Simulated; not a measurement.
# Nb3AlC2: further runs on a relaxed guess, part 3 of 3

This session takes a relaxed cell of Nb3AlC2 and sets out to see whether it has a gap, which orbitals make up the states near it and how charge is shared, tighten the relaxation and compute its phonons.

DFT PBE, scalar-relativistic, plane waves, PAW. The steps go on from the part before.

### Step 5. Phonons at the zone centre

File input.yaml:

```yaml
crystal:
  lattice:
    - [3.126878056, 0.0, 0.0]
    - [-1.563439028, 2.707955831, 0.0]
    - [0.0, 0.0, 19.1939491834]
  atoms:
    - { symbol: Al, position: [0.0, 0.0, 0.75] }
    - { symbol: Al, position: [0.0, 0.0, 0.25] }
    - { symbol: Nb, position: [0.6666666667, 0.3333333333, 0.3671560257] }
    - { symbol: Nb, position: [0.3333333333, 0.6666666667, 0.8671560257] }
    - { symbol: Nb, position: [0.3333333333, 0.6666666667, 0.6328439743] }
    - { symbol: Nb, position: [0.6666666667, 0.3333333333, 0.1328439743] }
    - { symbol: Nb, position: [0.0, 0.0, 0.5] }
    - { symbol: Nb, position: [0.0, 0.0, 0.0] }
    - { symbol: C, position: [0.3333333333, 0.6666666667, 0.4308737989] }
    - { symbol: C, position: [0.6666666667, 0.3333333333, 0.9308737989] }
    - { symbol: C, position: [0.3333333333, 0.6666666667, 0.0691262011] }
    - { symbol: C, position: [0.6666666667, 0.3333333333, 0.5691262011] }
basis:
  ecutwfc: 420
kpoints:
  mp_grid: { grid: [12, 12, 2] }
hamiltonian:
  xc: pbe
scf:
  occupations: { method: fermi_dirac, width: 0.15 }
output:
  eigenvalues: true
phonons:
  method: dfpt
```

The run is started by

```console
dft run input.yaml --threads 1 --pin off --max-ram 2560MiB --backend cpu --events-out ev --progress --plain --runs-dir out
```

Standard output (excerpt; [...] marks lines left out):

```text
Warning: RAYON_NUM_THREADS=1 ignored (pool sized by the plan → 1); use --threads N
band count auto-derived: 64 (N_el = 100.0; filled up to band 50; 62 by the electrons, moments and atoms)
[...]
Pseudopotentials: kind: paw
Pseudopotential: Al, paw, valence charge 3, recommended cutoff 420 eV (normal), Al.paw
Pseudopotential: Nb, paw, valence charge 13, recommended cutoff 420 eV (normal), Nb.paw
[...]
  ASR residual per site (eV/Å²): 2.75e-5 2.75e-5 5.15e-4 5.15e-4 5.15e-4 5.15e-4 6.60e-4 6.60e-4 5.58e-5 5.58e-5 5.58e-5 5.58e-5
  Γ frequencies (cm⁻¹): 0.00 0.00 0.00 63.30 63.30 94.40 104.37 104.37 135.19 135.19 157.25 157.25 161.67 172.83 172.83 178.25 178.25 181.48 181.48 207.42 248.05 264.36 329.90 336.03 569.31 569.31 569.98 569.98 587.59 587.59 587.70 587.70 592.36 592.60 628.63 630.95
  non-analytic LO–TO correction: not included (Born effective charges unavailable; polar crystals: no LO–TO splitting at Γ)
```

Run time: 39 min. Hardware: 1 thread of Intel Xeon at 2.70GHz, shared host; peak memory 2.3 GiB.

The optical modes at Γ, the three translations left out (i: imaginary):

```csv
cm⁻¹,modes
63,2
94,1
104,2
135,2
157,2
162,1
173,2
178,2
181,2
207,1
248,1
264,1
330,1
336,1
569,2
570,2
588,2
588,2
592,1
593,1
629,1
631,1
```

### Step 6. Outcome

What follows sums up all 3 parts.

| quantity | value |
| --- | --- |
| gap | none (metal) |
| states at the Fermi level | 3.07 per eV per cell |
| optical modes at Γ | 63 to 631 cm⁻¹ |

There is no gap at this level. Of the projected weight within 0.25 eV of the Fermi level, the largest part is Nb 4d (78 %). All optical modes at Γ are real, so no distortion that keeps the cell lowers the energy to second order; that says nothing of other wave vectors. In a metal such response values depend on mesh and smearing, which were not converged here.
